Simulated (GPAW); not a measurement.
# InAg3 (P-6m2) in GPAW: a series of runs

The runs below take InAg3 through band structure, equation of state, with PBEsol, LDA.

Program: GPAW 26.7.0. These are calculated values, not measurements. Logs are shortened: lines on timing, memory, paths and dates and some standing lists are left out, and cuts for length are marked. The log counts tension as positive stress, the text compression.

**1. The crystal as given**

The structure is hexagonal, space group P-6m2 (No. 187). Conventional cell: a = 3.086 Å, b = 3.086 Å, c = 9.473 Å, α = 90.00°, β = 90.00°, γ = 120.00°. In (site symmetry -6m2) has 6 Ag at 2.99 Å and 6 In at 3.09 Å as nearest neighbours. Ag (site symmetry 3m) is surrounded by 9 Ag at 2.94 to 3.09 Å and 3 In at 2.99 Å. Around Ag (site symmetry -6m2) lie 12 Ag at 2.94 to 3.09 Å.

The cell comes from a database or a generator and needn't be the stable form of this composition.

**2. Band structure, PBEsol**

run.py reads:

```python
from ase import Atoms
from ase.dft.bandgap import bandgap
from ase.io import write
from ase.units import GPa
from gpaw import GPAW, PW, setup_paths

setup_paths.insert(0, '.')

atoms = Atoms(['In', 'Ag', 'Ag', 'Ag'],
              cell=[[3.0855157923, 0.0, 0.0],
                    [-1.5427578962, 2.6721350599, 0.0],
                    [0.0, 0.0, 9.473259]],
              scaled_positions=[[0.0, 0.0, 0.0],
                                [0.3333333333, 0.6666666667, 0.746805],
                                [0.3333333333, 0.6666666667, 0.253195],
                                [0.0, 0.0, 0.5]],
              pbc=True)

calc = GPAW(mode=PW(600),
            xc='PBEsol',
            kpts={'size': (7, 7, 2), 'gamma': True},
            occupations={'name': 'fermi-dirac', 'width': 0.05},
            nbands=53,
            convergence={'density': 1e-05, 'energy': 1e-05},
            maxiter=150,
            txt='gpaw.txt')
atoms.calc = calc
energy = atoms.get_potential_energy()
forces = atoms.get_forces()
stress = atoms.get_stress()
calc.write('gs.gpw')
write('result.traj', atoms)
print(f'Energy: {energy:.6f} eV')
print('Forces (eV/A):')
print(forces.round(4))
print('Stress (GPa):', (stress / GPa).round(3))
print('Fermi level:', round(calc.get_fermi_level(), 4), 'eV')
print(f'Gap: {bandgap(calc)[0]:.4f} eV, direct: {bandgap(calc, direct=True)[0]:.4f} eV')

path = atoms.cell.bandpath('GMKGALHA,LM,KH', npoints=100, eps=1e-4)
bs_calc = calc.fixed_density(kpts=path, symmetry='off', nbands=74,
                             convergence={'bands': 'CBM+6.0', 'eigenstates': 1e-6}, txt='bands.txt')
bs = bs_calc.band_structure()
bs.write('bs.json')
print(f'Gap on the path: {bandgap(bs_calc)[0]:.4f} eV')
```

Potentials or basis: PAW data sets generated in the run's folder for this functional, pw.

On the command line:

```sh
gpaw-setup -f PBEsol Ag In
OMP_NUM_THREADS=1 python run.py
```

gpaw.txt:

```text
__  _  _
 | _ |_)|_||  |
 |__||  | ||/\| - 26.7.0

Input parameters:
  mode=PW(ecut=600.0),
  convergence={'density': 1e-05, 'energy': 1e-05},
  kpts=MonkhorstPack(size=(7, 7, 2), gamma=True),
  maxiter=150,
  nbands=53,
  occupations=Occupations(name='fermi-dirac', width=0.05),
  xc=XC(name='PBEsol')

Diagonalizing LCAO Hamiltonian
Converting LCAO to pw mode

         Ag

       Ag

         Ag

       In

Atoms  # Å, Bohr magnetons
|   | symbol |         x |        y |        z |    initial magnetic moments |
|---|--------|-----------|----------|----------|-----------------------------|
| 0 |     In |  0.000000 | 0.000000 | 0.000000 | ( 0.0000,  0.0000,  0.0000) |
| 1 |     Ag | -0.000000 | 1.781423 | 7.074677 | ( 0.0000,  0.0000,  0.0000) |
| 2 |     Ag | -0.000000 | 1.781423 | 2.398582 | ( 0.0000,  0.0000,  0.0000) |
| 3 |     Ag |  0.000000 | 0.000000 | 4.736630 | ( 0.0000,  0.0000,  0.0000) |

Unit cell  # Å
| periodic |         x |        y |        z |  lengths |     angles |
|----------|-----------|----------|----------|----------|------------|
|      yes |  3.085516 | 0.000000 | 0.000000 | 3.085516 |  90.000000 |
|      yes | -1.542758 | 2.672135 | 0.000000 | 3.085516 |  90.000000 |
|      yes |  0.000000 | 0.000000 | 9.473259 | 9.473259 | 120.000000 |

Number of symmetries: 12
Symmetry operations  # r_c * U_cc + t_c -> r_c
|    | kind |            matrix            |
|----|------|------------------------------|
|  0 |  σ   |  1, 1, 0,  0,-1, 0,  0, 0, 1 |
|  1 |  C2  |  1, 1, 0,  0,-1, 0,  0, 0,-1 |
|  2 |  E   |  1, 0, 0,  0, 1, 0,  0, 0, 1 |
|  3 |  σ   |  1, 0, 0,  0, 1, 0,  0, 0,-1 |
|  4 |  C3  |  0, 1, 0, -1,-1, 0,  0, 0, 1 |
|  5 |  S3  |  0, 1, 0, -1,-1, 0,  0, 0,-1 |
|  6 |  σ   |  0,-1, 0, -1, 0, 0,  0, 0, 1 |
|  7 |  C2  |  0,-1, 0, -1, 0, 0,  0, 0,-1 |
|  8 |  σ   | -1, 0, 0,  1, 1, 0,  0, 0, 1 |
|  9 |  C2  | -1, 0, 0,  1, 1, 0,  0, 0,-1 |
| 10 |  C3  | -1,-1, 0,  1, 0, 0,  0, 0, 1 |
| 11 |  S3  | -1,-1, 0,  1, 0, 0,  0, 0,-1 |

BZ-sampling:
  Number of BZ points: 98
  Number of IBZ points: 16

  Monkhorst-Pack size: [7, 7, 2]
  Monkhorst-Pack shift: [0.0, 0.0, 0.25]

K-points  # in reciprocal-cell coordinates
|     |                                coordinates |     weight |
|-----|--------------------------------------------|------------|
|   0 | (  0.00000000,   0.00000000,   0.00000000) | 0.01020408 |
|   1 | (  0.00000000,   0.00000000,   0.50000000) | 0.01020408 |
|   2 | (  0.14285714,   0.00000000,   0.00000000) | 0.06122449 |
|   3 | (  0.14285714,   0.00000000,   0.50000000) | 0.06122449 |
|   4 | (  0.28571429,  -0.14285714,   0.00000000) | 0.06122449 |
|   5 | (  0.28571429,  -0.14285714,   0.50000000) | 0.06122449 |
|   6 | (  0.28571429,   0.00000000,   0.00000000) | 0.06122449 |
|   7 | (  0.28571429,   0.00000000,   0.50000000) | 0.06122449 |
|   8 | (  0.42857143,  -0.14285714,   0.00000000) | 0.12244898 |
|   9 | (  0.42857143,  -0.14285714,   0.50000000) | 0.12244898 |
| ... |                                            |            |
|  15 | (  0.42857143,   0.42857143,   0.50000000) | 0.06122449 |

Plane wave coefficients: 2622
Cutoff: 600.0 eV

Spin-components: 1 (collinear spins)
Bands:           53
Projectors:      24
Spin-degeneracy: 2
Datatype:        complex128

Parallelization:
  kpt:    1
  domain: 1
  band:   1

Density:
  Valence electrons: 64.0
  Components: 1
  Grid points: [18 18 54]
  Charge: 0.0  # |e|

Potential:
  Grid points: [18 18 54]

species:
  In:
    name:    Indium
    Z:       49.0
    valence: 13
    core:    36
    charge:  0.0  # [|e|]
    compensation charges:
      type: gauss
      rc: 0.36  # [Å]
      lmax: 2
    cutoffs:
      filter: 2.09  # [Å]
      core: 2.48  # [Å]
    projectors
    | kind |    occ | energy [eV] | rcut [Å] |
    |------|--------|-------------|----------|
    |   5s |  2.000 |      -8.248 |    1.185 |
    |   5p |  1.000 |      -2.521 |    1.244 |
    |   4d | 10.000 |     -18.596 |    1.148 |
    |    s |        |      18.964 |    1.185 |
    |    p |        |      24.691 |    1.244 |
    |    d |        |       8.615 |    1.148 |

    Using partial waves for In as LCAO basis

  Ag:
    name:    Silver
    Z:       47.0
    valence: 17
    core:    30
    charge:  0.0  # [|e|]
    compensation charges:
      type: gauss
      rc: 0.40  # [Å]
      lmax: 2
    cutoffs:
      filter: 2.35  # [Å]
      core: 2.19  # [Å]
    projectors
    | kind |    occ | energy [eV] | rcut [Å] |
    |------|--------|-------------|----------|
    |   5s |  1.000 |      -4.417 |    1.286 |
    |   4p |  6.000 |     -58.524 |    1.328 |
    |   5p |  0.000 |      -0.670 |    1.328 |
    |   4d | 10.000 |      -7.455 |    1.180 |
    |    s |        |      22.795 |    1.286 |
    |    d |        |      19.756 |    1.180 |

    Using partial waves for Ag as LCAO basis

Reference energy: -593489.511954  # eV

eigensolver:
  PPCG
  Converge bands: occupied
  niter=2

density mixing:
  MSR1-Mixer
  Pratt-step length: 0.05
  Maximum mixing coefficient: 0.75
  Old densities: 10
  SVD Regularization: 0.005
  Good broyden scale: 1.0
  Trust region scale: 1.0
  Backstep threshold: 4.0
  History deletion threshold: 6.0
  Fourier metric: weight=20.0, sigma=0.015

occupation numbers:
  Fermi-Dirac:
    width: 0.0500  # eV

poisson solver:
  ecut: 4800.0  # eV

xc functional:
  name: PBEsol with 2 nearest neighbor stencil

convergence criteria:
- Maximum integral of absolute [dens]ity change: 1e-05 electrons / valence electron
- Maximum [total energy] change in last 3 cyles: 1e-05 eV / valence electron
- Maximum integral of absolute [eigenst]ate change: 4e-08 eV^2 / valence electron
maximum number of iterations: 150

SCF iterations
|iter     | |      energy | eigst |  dens |
|---------|-|-------------|-------|-------|
|iter:   1| |  -14.263481 | +0.05 |       |
|iter:   2| |  -14.095048 | -2.12 | -1.34 |
|iter:   3| |  -14.361579 | -1.76 | -1.36 |
|iter:   4| |  -13.376099 | -2.60 | -1.46 |
|iter:   5| |  -13.352131 | -3.32 | -2.07 |
|iter:   6| |  -13.341131 | -3.86 | -2.28 |
|iter:   7| |  -13.333929 | -4.26 | -2.52 |
|iter:   8| |  -13.333842 | -5.69 | -3.58 |
|iter:   9| |  -13.333867c| -6.71 | -3.99 |
|iter:  10| |  -13.333867c| -7.32 | -4.51 |
|iter:  11| |  -13.333867c| -7.97c| -5.21c|

Converged in 11 steps
Energy contributions relative to reference atoms: (reference = -593489.511954)

Energy contributions:
  Kinetic:          -4.598641
  Coulomb:           0.663516
  Zero:              0.689496
  External:          0.000000
  Xc:              -10.081654
  Entropy:          -0.013166
  Spinorbit:         0.000000
  ----------------------------
  Free energy:     -13.340450
  Extrapolated:    -13.333867

dipole moment: (-14.859740, -14.609947, -32.063472)  # |e|*Ang

Fermi level: 7.730
Eigenvalues  # (at kpt = [0.000, 0.000, 0.000])
| band index |      eig [eV] | occ [0-2] |
|------------|---------------|-----------|
|          0 |       -47.987 |     2.000 |
|        ... |               |           |
|         25 |         3.216 |     2.000 |
|         26 |         3.463 |     2.000 |
|         27 |         3.463 |     2.000 |
|         28 |         3.868 |     2.000 |
|         29 |         3.868 |     2.000 |
|         30 |         4.310 |     2.000 |
[... 8 lines left out ...]
|         39 |        21.708 |     0.000 |
|         40 |        21.912 |     0.000 |
|        ... |               |           |
|         52 |        26.364 |     0.000 |

No gap
No difference between direct/indirect transitions

Forces  # eV/Ang
|       x |        y |        z |
|---------|----------|----------|
| 0.00000 |  0.00000 |  0.00000 |  # In   0
| 0.00000 | -0.00000 | -0.21259 |  # Ag   1
| 0.00000 |  0.00000 |  0.21259 |  # Ag   2
| 0.00000 |  0.00000 |  0.00000 |  # Ag   3

Stress tensor  # eV/Ang^3
|        x |        y |        z |
|----------|----------|----------|
| 0.034324 | 0.000000 | 0.000000 |
| 0.000000 | 0.034324 | 0.000000 |
| 0.000000 | 0.000000 | 0.032495 |

# Writing to gs.gpw (mode='')
```

Run time: 3.5 min. Hardware: 1 thread of Arm Neoverse V2, shared host; peak memory 0.62 GiB.

What came out:

```yaml
Free_energy: -13.3404 eV
Pressure: -5.4 GPa
Largest_force: 0.213 eV/Å
Band_gap_along_the_path: none (metal or under the smearing width)
```

Forces in eV/Å, atoms in the order of the input:
```
In   0.000  0.000  0.000
Ag   0.000  0.000 -0.213
Ag   0.000  0.000  0.213
Ag   0.000  0.000  0.000
```

Stress tensor (GPa, compression positive):
```
-5.50  0.00  0.00
 0.00 -5.50  0.00
 0.00  0.00 -5.21
```

Levels at the corners of the path, in eV from the Fermi level:
```csv
point,band 28,band 29,band 30,band 31,band 32,band 33,band 34,band 35,band 36,band 37
Γ,-4.27,-3.86,-3.86,-3.42,-3.42,-1.20,1.59,9.57,9.62,11.65
M,-3.37,-3.16,-2.66,-2.32,-0.43,0.21,1.52,2.10,5.12,5.40
K,-3.63,-3.36,-1.22,-0.92,-0.48,2.03,2.41,3.12,3.28,3.32
Γ,-4.27,-3.86,-3.86,-3.42,-3.42,-1.20,1.59,9.57,9.62,11.65
A,-3.85,-3.85,-3.59,-3.42,-3.42,-3.17,4.12,5.41,11.65,11.65
L,-3.39,-3.16,-2.71,-2.30,-0.73,0.40,2.09,2.54,3.92,4.03
H,-3.72,-3.34,-1.23,-0.92,-0.31,1.67,2.10,2.50,4.48,4.54
A,-3.85,-3.85,-3.59,-3.42,-3.42,-3.17,4.12,5.41,11.65,11.65
L,-3.39,-3.16,-2.71,-2.30,-0.73,0.40,2.09,2.54,3.92,4.03
M,-3.37,-3.16,-2.66,-2.32,-0.43,0.21,1.52,2.10,5.12,5.40
K,-3.63,-3.36,-1.22,-0.92,-0.48,2.03,2.41,3.12,3.28,3.32
H,-3.72,-3.34,-1.23,-0.92,-0.31,1.67,2.10,2.50,4.48,4.54
```

Caveat: spin-orbit coupling is left out, which moves the levels of the heavy elements.

**3. Band structure, LDA**

Changes to run.py since step 2:

```diff
@@ -4,5 +4,3 @@
 from ase.units import GPa
-from gpaw import GPAW, PW, setup_paths
-
-setup_paths.insert(0, '.')
+from gpaw import GPAW, PW
 
@@ -19,3 +17,3 @@
 calc = GPAW(mode=PW(600),
-            xc='PBEsol',
+            xc='LDA',
             kpts={'size': (7, 7, 2), 'gamma': True},
```

Potentials or basis: the program's PAW data sets (release 1.2.1) made for this functional, pw.

On the command line:

```sh
OMP_NUM_THREADS=1 python run.py
```

Run time: 3.5 min. Hardware: 1 thread of Arm Neoverse V2, shared host; peak memory 0.61 GiB.

The run converged. Its results:

```yaml
Free_energy: -14.8834 eV
Pressure: -8.9 GPa
Largest_force: 0.247 eV/Å
Band_gap_along_the_path: none (metal or under the smearing width)
```

Forces in eV/Å, atoms in the order of the input:
```
In   0.000  0.000  0.000
Ag   0.000  0.000 -0.247
Ag   0.000  0.000  0.247
Ag   0.000  0.000  0.000
```

Stress tensor (GPa, compression positive):
```
-8.79  0.00  0.00
 0.00 -8.79  0.00
 0.00  0.00 -9.06
```

Levels at the corners of the path, in eV from the Fermi level:
```tsv
point	band 29	band 30	band 31	band 32	band 33	band 34	band 35	band 36
Γ	-3.86	-3.86	-3.42	-3.42	-1.18	1.56	9.56	9.63
M	-3.16	-2.67	-2.29	-0.41	0.20	1.48	2.09	5.10
K	-3.36	-1.28	-0.89	-0.42	2.04	2.38	3.06	3.23
Γ	-3.86	-3.86	-3.42	-3.42	-1.18	1.56	9.56	9.63
A	-3.85	-3.58	-3.41	-3.41	-3.18	4.13	5.38	11.56
L	-3.16	-2.70	-2.30	-0.71	0.38	2.08	2.54	3.87
H	-3.34	-1.29	-0.89	-0.26	1.65	2.06	2.53	4.48
A	-3.85	-3.58	-3.41	-3.41	-3.18	4.13	5.38	11.56
L	-3.16	-2.70	-2.30	-0.71	0.38	2.08	2.54	3.87
M	-3.16	-2.67	-2.29	-0.41	0.20	1.48	2.09	5.10
K	-3.36	-1.28	-0.89	-0.42	2.04	2.38	3.06	3.23
H	-3.34	-1.29	-0.89	-0.26	1.65	2.06	2.53	4.48
```

Caveat: spin-orbit coupling is left out, which moves the levels of the heavy elements.

**4. Equation of state, LDA**

run.py reads:

```python
from ase import Atoms
from ase.eos import EquationOfState
from ase.io import Trajectory
from ase.units import GPa
from gpaw import GPAW, PW

atoms = Atoms(['In', 'Ag', 'Ag', 'Ag'],
              cell=[[3.0855157923, 0.0, 0.0],
                    [-1.5427578962, 2.6721350599, 0.0],
                    [0.0, 0.0, 9.473259]],
              scaled_positions=[[0.0, 0.0, 0.0],
                                [0.3333333333, 0.6666666667, 0.746805],
                                [0.3333333333, 0.6666666667, 0.253195],
                                [0.0, 0.0, 0.5]],
              pbc=True)

traj = Trajectory('eos.traj', 'w')
volumes, energies = [], []
for x in [0.94, 0.96, 0.98, 1.0, 1.02, 1.04, 1.06]:
    a = atoms.copy()
    a.set_cell(atoms.cell * x**(1 / 3), scale_atoms=True)
    calc = GPAW(mode=PW(600),
                xc='LDA',
                kpts={'size': (7, 7, 2), 'gamma': True},
                occupations={'name': 'fermi-dirac', 'width': 0.05},
                nbands=53,
                convergence={'density': 1e-05, 'energy': 1e-05},
                maxiter=150,
                txt=f'eos-{x:.2f}.txt')
    a.calc = calc
    energies.append(a.get_potential_energy(force_consistent=True))
    volumes.append(a.get_volume())
    p = -a.get_stress()[:3].mean() / GPa
    calc.write(f'eos-{x:.2f}.gpw')
    traj.write(a)
    print(f'{x:.2f} {volumes[-1]:10.4f} A^3 {energies[-1]:14.6f} eV {p:9.3f} GPa', flush=True)

v0, e0, B = EquationOfState(volumes, energies, eos='birchmurnaghan').fit()
print(f'V0 = {v0:.4f} A^3, E0 = {e0:.6f} eV, B0 = {B / GPa:.2f} GPa')
```

On the command line:

```sh
OMP_NUM_THREADS=1 python run.py
```

Run time: 4.8 min. Hardware: 1 thread of Arm Neoverse V2, shared host; peak memory 0.39 GiB.

The run converged. Its results:

* Equilibrium volume: 17.48 Å³/atom (rough: see the caveat)
* Bulk modulus at fixed shape and positions: 109 GPa (rough)

Energy against volume, from the lowest point:
```csv
volume (Å³/atom),energy (meV/atom)
18.355,0.00
18.745,13.36
19.136,30.39
19.527,50.54
19.917,73.36
20.308,98.44
20.698,125.46
```

Caveat: the minimum lies near or beyond the end of the volumes run; the cell was scaled at fixed shape and fractional positions, which overstates the stiffness of a crystal with free parameters, most of all of layers and chains.

**5. For comparison**

An earlier run on the cell as given: functional PBEsol; potentials or basis PAW data sets generated in the run's folder for this functional; cutoff 600 eV; basis pw; k mesh 10 × 10 × 3; occupations fermi-dirac, width 0.05 eV; no spin polarisation.

- Pressure: -6.0 GPa
- Largest force: 0.164 eV/Å
- Band gap on the k mesh: none (metal or under the smearing width)

**6. Summary**

```csv
task,level,potentials or basis,k mesh,band path,band points,pressure (GPa),largest force (eV/Å)
band structure,PBEsol,"PAW data sets generated in the run's folder for this functional, pw",7 × 7 × 2,"GMKGALHA,LM,KH",100,-5.4,0.21
band structure,LDA,"the program's PAW data sets (release 1.2.1) made for this functional, pw",7 × 7 × 2,"GMKGALHA,LM,KH",100,-8.9,0.25
equation of state,LDA,"the program's PAW data sets (release 1.2.1) made for this functional, pw",7 × 7 × 2,-,-,-,-
single point,PBEsol,"PAW data sets generated in the run's folder for this functional, pw",10 × 10 × 3,-,-,-6.0,0.16
```

Alike in all rows: no spin polarisation; cell as given; cutoff (eV) 600; smearing fermi-dirac 0.05 eV.

Caveats: spin-orbit coupling is left out, which moves the levels of the heavy elements (some runs); the minimum lies near or beyond the end of the volumes run (some runs); the cell was scaled at fixed shape and fractional positions, which overstates the stiffness of a crystal with free parameters, most of all of layers and chains (some runs).

Total energies depend on the potentials used, so only differences within one code and one set of settings carry meaning.
